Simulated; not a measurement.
# Co: what changed settings do, part 2 of 4

Aim: change settings of a sound input for Co at random, sound and unsound, see how each run ends, and step back from each failure until it runs.

DFT PBE, scalar-relativistic, plane waves, PAW for the reference; the trials change it, as their inputs show. The steps go on from the part before.

These settings were drawn at random to show what each does; none of the numbers is a converged property of the crystal.

The input of step 2, to which the differences refer:

```yaml
crystal:
  lattice:
    - [2.4719999032, 0.0, 0.0]
    - [-1.2359999516, 2.1408147143, 0.0]
    - [0.0, 0.0, 4.02114408]
  atoms:
    - { symbol: Co, position: [0.33333333, 0.66666667, 0.25], spin: 3.0 }
    - { symbol: Co, position: [0.66666667, 0.33333333, 0.75], spin: 3.0 }
basis:
  ecutwfc: 420
kpoints:
  mp_grid: { grid: [6, 6, 4] }
hamiltonian:
  xc: pbe
scf:
  occupations: { method: gaussian, width: 0.1 }
  lower_state_search: "off"
output:
  forces: true
  stress: true
  eigenvalues: true
  populations: true
magnetization:
  spin_polarized: true
```

## 4. Trial 2

Input file input.yaml:

```yaml
crystal:
  lattice:
    - [2.4719999032, 0.0, 0.0]
    - [-1.2359999516, 2.1408147143, 0.0]
    - [0.0, 0.0, 4.02114408]
  atoms:
    - { symbol: Co, position: [0.3333333333, 0.6666666667, 0.25], spin: 1.83 }
    - { symbol: Co, position: [0.6666666667, 0.3333333333, 0.75], spin: 1.83 }
basis: {}
kpoints:
  mp_grid: { grid: [6, 6, 4] }
hamiltonian:
  xc: pw92
scf:
  occupations: { method: gaussian, width: 0.1 }
  lower_state_search: "off"
  convergence: { dr2_threshold: "1e-8 eV" }
output:
  forces: true
  stress: true
  eigenvalues: true
  populations: true
magnetization:
  spin_polarized: true
```

Launch:

```
$ dft run input.yaml --threads 1 --pin off --max-ram 1331MiB --backend cpu --events-out ev --progress --plain --runs-dir out
```

Standard output:

```text
Warning: output.stress: scf.convergence.dr2_threshold = 1e-8 eV is looser than the 2e-10 eV advised for a printed stress (1e-10 eV for each atom of the cell: 2). What an SCF threshold leaves in a stress goes as its square root, and in the free energy as the threshold itself, and one threshold admits the most on a small cell: of the crystals measured, under no hybrid functional and no lock of the moments, on runs that ended without the residual-converged pass, on stresses that held no estimate of that error, the worst erred by over 100 MPa in a component at 1e-7 eV an atom and by under 5 at 1e-10. Set scf.convergence.dr2_threshold to 2e-10 eV or tighter. The threshold is an SCF's pass mark: one that does not reach it within its budget of iterations ends unconverged, or closes short of it on a stop that the run arms, and scf.convergence.dr2_threshold's page says what that costs each kind of run
Warning: RAYON_NUM_THREADS=1 ignored (pool sized by the plan → 1); use --threads N
Engine: dft, x86_64-unknown-linux-gnu
Pseudopotentials: kind: paw
Pseudopotential: Co, paw, valence charge 17, recommended cutoff 420 eV (normal), Co.paw
Functional definition: SPW92
  exchange = slater_x
  correlation = pw_c
Crystal: 2 atoms, lattice volume = 21.280 Å³
Basis set: ecut = 420 eV, 391 PW (Γ)
Bands: 23, of which v1, the nominal top of the filled ones, is band 17 counted from 1 (16 counted from 0)
Symmetry: 24 space group operations
Space group: P63/mmc (ITA 194), of the structure as read, at distance tolerance 2.8e-5 Å
Magnetic group: BNS 194.263 (UNI 1493), of the structure as read, at distance tolerance 2.8e-5 Å
k-points: 21 of 144
Non-local potential: Co, projectors of the file, l = 0: 3, l = 1: 2, l = 2: 3, l = 3: 1
PAW form: soft (Blöchl's): semilocal exchange-correlation on the pseudo side does not see the compensation charge
PAW frozen core: Co, regenerated for the run's functional, and the local potential with it (the file was generated under x = pbe(κ = 0.804, μ = 0.2195149727645171), c = pbe(β = 0.06672455060314922))
PAW one-centre angular grid: Co, 590 points (default); XC on 64 Gauss nodes
Initial density: superposition of atomic densities (chi_scale 0.1, normalization cell)
Starting moments: Σ|m| = 3.66 μB on 2 of 2 sites
Initial wavefunctions: pseudopotential atomic-orbital guess
Functional: x = slater, c = lda
iter 1 solved again at ethr=1.46e-3 eV; its pass at ethr=3.10e-3 eV (dr2=4.95e-1 eV) is discarded
SCF iter   1: F=—  HF=-10125.501517 eV  |F-HF|=—  |Δ(HF+E_count)|=         —  Δρ=5.09e-2 (↑2.85e-2 ↓5.09e-2)  dr2=4.95e-1  dr2_m=1.01e-1  M=3.157 μB ∫|m|=3.224 μB  β_m=0.30  ethr=1.46e-3  ⟨swp⟩=1.0  Hψ=4851  notcnv=0
preconditioner: auto → none  [insulator: Δε(μ)=0.103 eV  Ē_g=9.613 eV  σ=0.100 eV  W_gap=0.52  n_scr=8 (ndim 8)  ℏωp=34.2 eV  f_vac=0.000  D(μ)=2.02/eV (n_scr^D=22)  ε∞_Penn≈13.6]
SCF iter   2: F=—  HF=-10125.461816 eV  |F-HF|=—  |Δ(HF+E_count)|=   3.97e-2  Δρ=1.94e-2 (↑1.94e-2 ↓1.57e-2)  dr2=2.07e-2  dr2_m=5.41e-2  M=3.110 μB ∫|m|=3.212 μB  β_m=0.30  ethr=1.46e-3  ⟨swp⟩=2.1  Hψ=1568  notcnv=0
SCF iter   3: F=—  HF=-10125.477264 eV  |F-HF|=—  |Δ(HF+E_count)|=   1.54e-2  Δρ=1.48e-2 (↑1.05e-2 ↓1.48e-2)  dr2=5.79e-3  dr2_m=2.92e-2  M=3.106 μB ∫|m|=3.229 μB  β_m=1.00  ethr=6.10e-5  ⟨swp⟩=2.0  Hψ=1802  notcnv=0  defer=37
SCF iter   4: F=—  HF=-10125.494626 eV  |F-HF|=—  |Δ(HF+E_count)|=   1.74e-2  Δρ=3.47e-3 (↑3.47e-3 ↓1.39e-3)  dr2=7.45e-4  dr2_m=1.08e-3  M=3.071 μB ∫|m|=3.257 μB  β_m=0.30  ethr=1.70e-5  ⟨swp⟩=2.0  Hψ=1691  notcnv=0  defer=41
SCF iter   5: F=—  HF=-10125.501349 eV  |F-HF|=—  |Δ(HF+E_count)|=   6.72e-3  Δρ=2.85e-3 (↑2.85e-3 ↓1.13e-3)  dr2=4.47e-4  dr2_m=7.47e-4  M=3.072 μB ∫|m|=3.263 μB  β_m=1.00  ethr=2.19e-6  ⟨swp⟩=2.0  Hψ=1023  notcnv=0  defer=41
SCF iter   6: F=—  HF=-10125.503606 eV  |F-HF|=—  |Δ(HF+E_count)|=   2.26e-3  Δρ=7.58e-4 (↑7.58e-4 ↓4.58e-4)  dr2=1.11e-5  dr2_m=7.16e-5  M=3.071 μB ∫|m|=3.271 μB  β_m=1.00  ethr=1.31e-6  ⟨swp⟩=2.0  Hψ=1295  notcnv=0  defer=41
SCF iter   7: F=—  HF=-10125.505533 eV  |F-HF|=—  |Δ(HF+E_count)|=   1.93e-3  Δρ=3.71e-4 (↑3.71e-4 ↓1.50e-4)  dr2=6.15e-6  dr2_m=1.28e-5  M=3.073 μB ∫|m|=3.275 μB  β_m=1.00  ethr=3.28e-8  ⟨swp⟩=2.0  Hψ=1628  notcnv=0  defer=41
SCF iter   8: F=—  HF=-10125.506784 eV  |F-HF|=—  |Δ(HF+E_count)|=   1.25e-3  Δρ=2.28e-4 (↑2.28e-4 ↓1.20e-4)  dr2=1.53e-6  dr2_m=5.77e-6  M=3.074 μB ∫|m|=3.278 μB  β_m=1.00  ethr=1.81e-8  ⟨swp⟩=2.0  Hψ=1585  notcnv=0  defer=41
SCF iter   9: F=—  HF=-10125.507459 eV  |F-HF|=—  |Δ(HF+E_count)|=   6.75e-4  Δρ=1.34e-4 (↑1.34e-4 ↓1.24e-4)  dr2=1.37e-8  dr2_m=3.23e-6  M=3.076 μB ∫|m|=3.280 μB  β_m=0.30  ethr=4.50e-9  ⟨swp⟩=2.0  Hψ=1629  notcnv=0  defer=41
Mixer restart at iter 9: flushing history
spin-set hold released at iteration 9 (settled: charge residual and site-moment steps within their bounds): the magnetisation degrees of freedom join the quasi-Newton model from the next iteration; the mixer history was flushed
SCF iter  10: F=—  HF=-10125.507856 eV  |F-HF|=—  |Δ(HF+E_count)|=   3.97e-4  Δρ=1.85e-4 (↑1.82e-4 ↓1.85e-4)  dr2=2.10e-8  dr2_m=6.57e-6  M=3.077 μB ∫|m|=3.281 μB  β_m=0.65  ethr=2.94e-11  ⟨swp⟩=8.4  Hψ=5180  notcnv=0
SCF iter  11: F=—  HF=-10125.508260 eV  |F-HF|=—  |Δ(HF+E_count)|=   4.04e-4  Δρ=2.23e-4 (↑2.23e-4 ↓1.70e-4)  dr2=3.12e-7  dr2_m=7.51e-6  M=3.080 μB ∫|m|=3.286 μB  β_m=0.82  ethr=4.04e-11  ⟨swp⟩=3.9  Hψ=2512  notcnv=0
SCF iter  12: F=—  HF=-10125.508264 eV  |F-HF|=—  |Δ(HF+E_count)|=   4.35e-6  Δρ=2.13e-4 (↑1.27e-4 ↓2.13e-4)  dr2=1.28e-5  dr2_m=3.94e-7  M=3.081 μB ∫|m|=3.287 μB  β_m=0.62  ethr=4.04e-11  ⟨swp⟩=3.4  Hψ=2434  notcnv=0
SCF iter  13: F=—  HF=-10125.508262 eV  |F-HF|=—  |Δ(HF+E_count)|=   2.25e-6  Δρ=1.10e-4 (↑1.10e-4 ↓5.19e-5)  dr2=2.88e-6  dr2_m=1.77e-7  M=3.081 μB ∫|m|=3.287 μB  β_m=0.49  ethr=4.04e-11  ⟨swp⟩=3.5  Hψ=2442  notcnv=0
SCF iter  14: F=—  HF=-10125.508261 eV  |F-HF|=—  |Δ(HF+E_count)|=   5.39e-7  Δρ=3.66e-5 (↑3.66e-5 ↓1.77e-5)  dr2=3.17e-7  dr2_m=2.29e-8  M=3.081 μB ∫|m|=3.287 μB  β_m=0.73  ethr=4.04e-11  ⟨swp⟩=3.1  Hψ=1908  notcnv=0
iter 15 met the thresholds in force, and the SCF goes on: an eigenvalue changes by 0.34 meV, over its tolerance of 0.16 meV (output.eigenvalues, Limitations)
SCF iter  15: F=-10125.508261 eV  HF=-10125.508261 eV  |F-HF|=7.80e-9  |Δ(HF+E_count)|=   6.18e-8  Δρ=5.91e-6 (↑5.91e-6 ↓2.82e-6)  dr2=8.16e-9  dr2_m=6.17e-10  M=3.081 μB ∫|m|=3.287 μB  β_m=0.73  ethr=2.94e-11  ⟨swp⟩=4.0  Hψ=3957  notcnv=0
SCF iter  16: F=-10125.508261 eV  HF=-10125.508261 eV  |F-HF|=5.28e-11  |Δ(HF+E_count)|=   1.60e-9  Δρ=4.78e-7 (↑4.78e-7 ↓2.55e-7)  dr2=5.64e-11  dr2_m=4.00e-12  M=3.081 μB ∫|m|=3.287 μB  ethr=2.40e-11  ⟨swp⟩=2.1  Hψ=3001  notcnv=0
SCF 1 converged in 16 iterations: F = -10125.508261 eV  dr2 = 5.64e-11
SCF converged after 16 iterations
an eigenvalue changed by more than its tolerance at an iteration that met the thresholds in force, so the SCF went on 1 time: the last check found none over its tolerance
Magnetization: 3.0811 μB (18.5406 up, 15.4594 down)
Absolute magnetization: 3.2883 μB (∫|ρ↑−ρ↓|, with the PAW one-centre terms)
Spin contamination: 0.0318 ħ² per cell (⟨S²⟩ above its minimum at these occupations)
Per-site moments (μB) at R_I (Å): [(1.5886017644844321, 1.017072079847606), (1.5886017644844321, 1.017072079847606)]
Free energy (F): -10125.508261 eV
Harris-Foulkes:  -10125.508261 eV  (|F-HF|=5.28e-11)
Internal energy: -10125.499705 eV  (E = F + TS)
E sigma→0 (E₀):  -10125.503983 eV
Entropy (-TS):   -0.008556 eV (-4.278 meV/atom)
Fermi energy:    18.649343 eV
--- Per-component energies (eV) ---
  E_band       = -479.414593
  E_kinetic    = 908.892891
  E_local      = -5618.624444  (includes V_loc(G=0)·N_el)
  E_nonlocal   = 918.566137
  E_hartree    = 2349.561124
  E_xc         = -315.484511
  E_vxc        = -409.567231  (∫ρ·V_xc dr)
  E_paw        = -2904.694415  (= ΣΔE_a)
  E_vpaw       = -977.803515  (= ΣTr[D̂ρ^β])
  E_aug_tail   = 0.000058  (compensation charges beyond the density's cutoff)
  E_ewald      = -5464.553046
  E_core_change = 0.836501  (= ΣΔE_core)
  E_smearing   = -0.008556  (= −TS)
  E_closure    = 0.000000  (closes the sum)
  Σ components = -10125.508261   (vs F -10125.508261, Δ=0.00e0)
--- Forces (eV/Å), atoms counted from 1 ---
  atom   1  Co     0.00000000     0.00000000     0.00000000
  atom   2  Co    -0.00000000    -0.00000000     0.00000000
  max |Σ_I F_I| component: 9.25e-18 eV/Å
--- Stress (GPa, compression-positive) ---
      -14.299982       0.000000       0.000000
       -0.000000     -14.299982       0.000000
        0.000000       0.000000     -16.500257
  P = ⅓ Tr σ = -15.0334 GPa (-150.334 kbar)
--- Band table (eV; the first three rows and the last of 42) ---
  k-point 0 ↑: bands = ["-76.4621", "-76.3989", "-40.2891", "-39.9584", "-39.9584", "-39.9293", "-39.9074", "-39.9074", "9.5191", "13.4377", "16.0997", "16.1772", "16.1772", "16.5024", "16.5024", "16.8906", "16.8906", "18.0348", "18.0348", "18.4097", "25.1112", "40.6991", "43.2287"]
  k-point 1 ↑: bands = ["-76.4528", "-76.4082", "-40.2371", "-39.9828", "-39.9510", "-39.9510", "-39.9148", "-39.9148", "10.1442", "13.1998", "15.9446", "16.0747", "16.0747", "16.3484", "16.3484", "16.7528", "17.2158", "17.2158", "17.9833", "17.9833", "28.1025", "39.5174", "41.0371"]
  k-point 2 ↑: bands = ["-76.4306", "-76.4306", "-40.1107", "-40.1107", "-39.9329", "-39.9329", "-39.9329", "-39.9329", "11.7850", "11.7850", "15.7628", "15.7628", "16.1120", "16.1120", "16.1120", "16.1120", "17.7072", "17.7072", "17.7072", "17.7072", "33.6304", "33.6304", "41.3877"]
  k-point 20 ↓: bands = ["-74.5091", "-74.5091", "-38.3971", "-38.3971", "-38.3096", "-38.3096", "-38.1698", "-38.1698", "16.0217", "16.0217", "16.0439", "16.0439", "16.9046", "16.9046", "18.4410", "18.4410", "19.7526", "19.7526", "25.2097", "25.2097", "26.9378", "26.9378", "29.0530"]
--- Löwdin populations: 2 sites ---
  site symbol       q [e]    m [muB]
     0     Co     16.7921     1.5829
     1     Co     16.7921     1.5829
  spilling = 0.012230 (of n_electrons = 34.000000)
```

Run time: 9 s. Hardware: 1 thread of an x86-64 CPU, shared host; peak memory 0.28 GiB.

The run converges in 16 SCF iterations on 21 irreducible k-points: pressure -15.03 GPa, no gap on the mesh, cell moment 3.08 μB. It warns that the typed SCF threshold is loose for the stress.

## 5. Trial 3

Input file input.yaml:

```yaml
crystal:
  lattice:
    - [2.4719999032, 0.0, 0.0]
    - [-1.2359999516, 2.1408147143, 0.0]
    - [0.0, 0.0, 4.02114408]
  atoms:
    - { symbol: Co, position: [0.3333333333, 0.6666666667, 0.25], spin: 1.83 }
    - { symbol: Co, position: [0.6666666667, 0.3333333333, 0.75], spin: 1.83 }
basis:
  ecutwfc: 420
kpoints:
  mp_grid: { grid: [6, 6, 4] }
hamiltonian:
  xc: lda
scf:
  occupations: { method: cold, width: 0.21 }
  lower_state_search: "off"
output:
  forces: false
  stress: true
  eigenvalues: true
  populations: true
magnetization:
  spin_polarized: true
```

Launch:

```
$ dft run input.yaml --threads 1 --pin off --max-ram 1331MiB --backend cpu --events-out ev --progress --plain --runs-dir out
```

Standard output:

```text
Warning: RAYON_NUM_THREADS=1 ignored (pool sized by the plan → 1); use --threads N
Engine: dft, x86_64-unknown-linux-gnu
Pseudopotentials: kind: paw
Pseudopotential: Co, paw, valence charge 17, recommended cutoff 420 eV (normal), Co.paw
Functional definition: SPW92
  exchange = slater_x
  correlation = pw_c
Crystal: 2 atoms, lattice volume = 21.280 Å³
Basis set: ecut = 420 eV, 391 PW (Γ)
Bands: 23, of which v1, the nominal top of the filled ones, is band 17 counted from 1 (16 counted from 0)
Symmetry: 24 space group operations
Space group: P63/mmc (ITA 194), of the structure as read, at distance tolerance 2.8e-5 Å
Magnetic group: BNS 194.263 (UNI 1493), of the structure as read, at distance tolerance 2.8e-5 Å
k-points: 21 of 144
Non-local potential: Co, projectors of the file, l = 0: 3, l = 1: 2, l = 2: 3, l = 3: 1
PAW form: soft (Blöchl's): semilocal exchange-correlation on the pseudo side does not see the compensation charge
PAW frozen core: Co, regenerated for the run's functional, and the local potential with it (the file was generated under x = pbe(κ = 0.804, μ = 0.2195149727645171), c = pbe(β = 0.06672455060314922))
PAW one-centre angular grid: Co, 590 points (default); XC on 64 Gauss nodes
Initial density: superposition of atomic densities (chi_scale 0.1, normalization cell)
Starting moments: Σ|m| = 3.66 μB on 2 of 2 sites
Initial wavefunctions: pseudopotential atomic-orbital guess
Functional: x = slater, c = lda
iter 1 solved again at ethr=1.40e-3 eV; its pass at ethr=3.10e-3 eV (dr2=4.77e-1 eV) is discarded
SCF iter   1: F=—  HF=-10125.490546 eV  |F-HF|=—  |Δ(HF+E_count)|=         —  Δρ=5.62e-2 (↑2.24e-2 ↓5.62e-2)  dr2=4.78e-1  dr2_m=1.34e-1  M=3.250 μB ∫|m|=3.315 μB  β_m=0.30  ethr=1.40e-3  ⟨swp⟩=1.0  Hψ=4771  notcnv=0
preconditioner: auto → none  [metal: Δε(μ)=0.103 eV  Ē_g=9.613 eV  σ=0.210 eV  W_gap=0.29  n_scr=8 (ndim 8)  ℏωp=34.2 eV  f_vac=0.000  D(μ)=1.92/eV (n_scr^D=22)  sad-step TF]
SCF iter   2: F=—  HF=-10125.458611 eV  |F-HF|=—  |Δ(HF+E_count)|=   3.19e-2  S|Δr|=    0.00e0  Δρ=2.86e-2 (↑1.34e-2 ↓2.86e-2)  dr2=5.94e-2  dr2_m=7.16e-2  M=3.214 μB ∫|m|=3.311 μB  β_m=0.30  ethr=1.40e-3  ⟨swp⟩=2.2  Hψ=1378  notcnv=0
SCF iter   3: F=—  HF=-10125.465039 eV  |F-HF|=—  |Δ(HF+E_count)|=   6.43e-3  S|Δr|=    0.00e0  Δρ=1.56e-2 (↑1.28e-2 ↓1.56e-2)  dr2=5.00e-3  dr2_m=3.81e-2  M=3.194 μB ∫|m|=3.317 μB  β_m=0.30  ethr=1.75e-4  ⟨swp⟩=1.6  Hψ=1364  notcnv=0
SCF iter   4: F=—  HF=-10125.479272 eV  |F-HF|=—  |Δ(HF+E_count)|=   1.42e-2  S|Δr|=    0.00e0  Δρ=1.21e-2 (↑1.21e-2 ↓8.71e-3)  dr2=1.52e-3  dr2_m=2.09e-2  M=3.184 μB ∫|m|=3.324 μB  β_m=0.30  ethr=1.47e-5  ⟨swp⟩=2.0  Hψ=1796  notcnv=0
SCF iter   5: F=—  HF=-10125.489338 eV  |F-HF|=—  |Δ(HF+E_count)|=   1.01e-2  S|Δr|=    0.00e0  Δρ=9.06e-3 (↑9.06e-3 ↓6.70e-3)  dr2=8.37e-4  dr2_m=1.20e-2  M=3.180 μB ∫|m|=3.334 μB  β_m=1.00  ethr=4.46e-6  ⟨swp⟩=2.1  Hψ=1407  notcnv=0
SCF iter   6: F=—  HF=-10125.494666 eV  |F-HF|=—  |Δ(HF+E_count)|=   5.33e-3  S|Δr|=    0.00e0  Δρ=3.14e-3 (↑3.14e-3 ↓1.20e-3)  dr2=4.70e-4  dr2_m=9.13e-4  M=3.171 μB ∫|m|=3.361 μB  β_m=1.00  ethr=2.46e-6  ⟨swp⟩=2.0  Hψ=1692  notcnv=0
SCF iter   7: F=—  HF=-10125.496492 eV  |F-HF|=—  |Δ(HF+E_count)|=   1.83e-3  S|Δr|=    0.00e0  Δρ=8.86e-4 (↑8.86e-4 ↓2.64e-4)  dr2=5.28e-5  dr2_m=5.84e-5  M=3.170 μB ∫|m|=3.368 μB  β_m=1.00  ethr=1.38e-6  ⟨swp⟩=1.8  Hψ=1135  notcnv=0
SCF iter   8: F=—  HF=-10125.498432 eV  |F-HF|=—  |Δ(HF+E_count)|=   1.94e-3  S|Δr|=    0.00e0  Δρ=1.65e-4 (↑1.65e-4 ↓1.31e-4)  dr2=2.17e-6  dr2_m=2.42e-6  M=3.169 μB ∫|m|=3.369 μB  β_m=0.30  ethr=1.55e-7  ⟨swp⟩=2.0  Hψ=1630  notcnv=0
Mixer restart at iter 8: flushing history
spin-set hold released at iteration 8 (site moments contracting): the magnetisation degrees of freedom join the quasi-Newton model from the next iteration; the mixer history was flushed
SCF iter   9: F=—  HF=-10125.499623 eV  |F-HF|=—  |Δ(HF+E_count)|=   1.19e-3  S|Δr|=    0.00e0  Δρ=2.18e-4 (↑2.18e-4 ↓9.55e-5)  dr2=6.12e-6  dr2_m=2.57e-6  M=3.168 μB ∫|m|=3.370 μB  β_m=0.65  ethr=6.39e-9  ⟨swp⟩=2.3  Hψ=1734  notcnv=0
SCF iter  10: F=—  HF=-10125.500849 eV  |F-HF|=—  |Δ(HF+E_count)|=   1.23e-3  S|Δr|=    0.00e0  Δρ=7.73e-4 (↑4.62e-4 ↓7.73e-4)  dr2=1.69e-4  dr2_m=5.89e-6  M=3.169 μB ∫|m|=3.373 μB  β_m=0.46  ethr=6.39e-9  ⟨swp⟩=3.0  Hψ=2236  notcnv=0
SCF iter  11: F=—  HF=-10125.500811 eV  |F-HF|=—  |Δ(HF+E_count)|=   3.82e-5  S|Δr|=    0.00e0  Δρ=1.02e-4 (↑1.02e-4 ↓8.50e-5)  dr2=8.67e-8  dr2_m=1.65e-6  M=3.168 μB ∫|m|=3.372 μB  β_m=0.73  ethr=2.94e-10  ⟨swp⟩=5.5  Hψ=5416  notcnv=0
SCF iter  12: F=—  HF=-10125.500812 eV  |F-HF|=—  |Δ(HF+E_count)|=   9.26e-7  S|Δr|=    0.00e0  Δρ=4.74e-5 (↑3.68e-5 ↓4.74e-5)  dr2=1.84e-8  dr2_m=3.44e-7  M=3.168 μB ∫|m|=3.372 μB  β_m=0.86  ethr=2.55e-10  ⟨swp⟩=4.5  Hψ=3478  notcnv=0
SCF iter  13: F=-10125.500812 eV  HF=-10125.500812 eV  |F-HF|=4.68e-9  |Δ(HF+E_count)|=   1.67e-7  S|Δr|=    0.00e0  Δρ=9.55e-6 (↑2.50e-6 ↓9.55e-6)  dr2=6.85e-9  dr2_m=6.51e-9  M=3.168 μB ∫|m|=3.372 μB  ethr=5.40e-11  ⟨swp⟩=4.5  Hψ=3272  notcnv=0
SCF 1 converged in 13 iterations: F = -10125.500812 eV  dr2 = 6.85e-9
this state was not tested for a lower state beside it, because cold or Methfessel-Paxton smearing, or corrected tetrahedra, fill the levels in a way that the test cannot read (fill_not_monotonic; see scf.lower_state_search)
SCF converged after 13 iterations
Magnetization: 3.1676 μB (18.5838 up, 15.4162 down)
Absolute magnetization: 3.3732 μB (∫|ρ↑−ρ↓|, with the PAW one-centre terms)
Spin contamination: 0.0329 ħ² per cell (⟨S²⟩ above its minimum at these occupations)
Per-site moments (μB) at R_I (Å): [(1.631497312670909, 1.017072079847606), (1.6314973126709094, 1.017072079847606)]
Free energy (F): -10125.500812 eV
Harris-Foulkes:  -10125.500812 eV  (|F-HF|=4.68e-9)
Internal energy: -10125.513088 eV  (E = F + TS)
E sigma→0 (E₀):  -10125.504904 eV
Entropy (-TS):   0.012275 eV (6.138 meV/atom)
Fermi energy:    18.659772 eV
--- Per-component energies (eV) ---
  E_band       = -479.347599
  E_kinetic    = 908.863734
  E_local      = -5618.754318  (includes V_loc(G=0)·N_el)
  E_nonlocal   = 918.697956
  E_hartree    = 2349.669852
  E_xc         = -315.478202
  E_vxc        = -409.559438  (∫ρ·V_xc dr)
  E_paw        = -2904.795622  (= ΣΔE_a)
  E_vpaw       = -977.943352  (= ΣTr[D̂ρ^β])
  E_aug_tail   = 0.000058  (compensation charges beyond the density's cutoff)
  E_ewald      = -5464.553046
  E_core_change = 0.836501  (= ΣΔE_core)
  E_smearing   = 0.012275  (= −TS)
  E_closure    = -0.000000  (closes the sum)
  Σ components = -10125.500812   (vs F -10125.500812, Δ=0.00e0)
--- Stress (GPa, compression-positive) ---
      -13.842052      -0.000000       0.000000
       -0.000000     -13.842052       0.000000
        0.000000       0.000000     -15.557880
  P = ⅓ Tr σ = -14.4140 GPa (-144.140 kbar)
--- Band table (eV; the first three rows and the last of 42) ---
  k-point 0 ↑: bands = ["-76.4805", "-76.4174", "-40.3137", "-39.9734", "-39.9734", "-39.9542", "-39.9223", "-39.9223", "9.5149", "13.4267", "16.0832", "16.1661", "16.1661", "16.4911", "16.4911", "16.8697", "16.8697", "18.0130", "18.0130", "18.4037", "25.1014", "40.6976", "43.2216"]
  k-point 1 ↑: bands = ["-76.4713", "-76.4267", "-40.2618", "-40.0076", "-39.9659", "-39.9659", "-39.9298", "-39.9298", "10.1400", "13.1910", "15.9284", "16.0623", "16.0623", "16.3365", "16.3365", "16.7430", "17.1959", "17.1959", "17.9622", "17.9622", "28.0942", "39.5134", "41.0338"]
  k-point 2 ↑: bands = ["-76.4491", "-76.4491", "-40.1355", "-40.1355", "-39.9479", "-39.9479", "-39.9479", "-39.9479", "11.7802", "11.7802", "15.7479", "15.7479", "16.0995", "16.0995", "16.0995", "16.0995", "17.6871", "17.6871", "17.6871", "17.6871", "33.6235", "33.6235", "41.3858"]
  k-point 20 ↓: bands = ["-74.4785", "-74.4785", "-38.3684", "-38.3684", "-38.2775", "-38.2775", "-38.1426", "-38.1426", "16.0391", "16.0391", "16.0617", "16.0617", "16.9248", "16.9248", "18.4669", "18.4669", "19.7762", "19.7762", "25.2250", "25.2250", "26.9540", "26.9540", "29.0649"]
--- Löwdin populations: 2 sites ---
  site symbol       q [e]    m [muB]
     0     Co     16.7920     1.6263
     1     Co     16.7920     1.6263
  spilling = 0.012236 (of n_electrons = 34.000000)
```

Run time: 6.5 s. Hardware: 1 thread of an x86-64 CPU, shared host; peak memory 0.28 GiB.

The run converges in 13 SCF iterations on 21 irreducible k-points: pressure -14.41 GPa, no gap on the mesh, cell moment 3.17 μB. It warns that the state wasn't tested for a lower one.

[end of part 2 of 4]
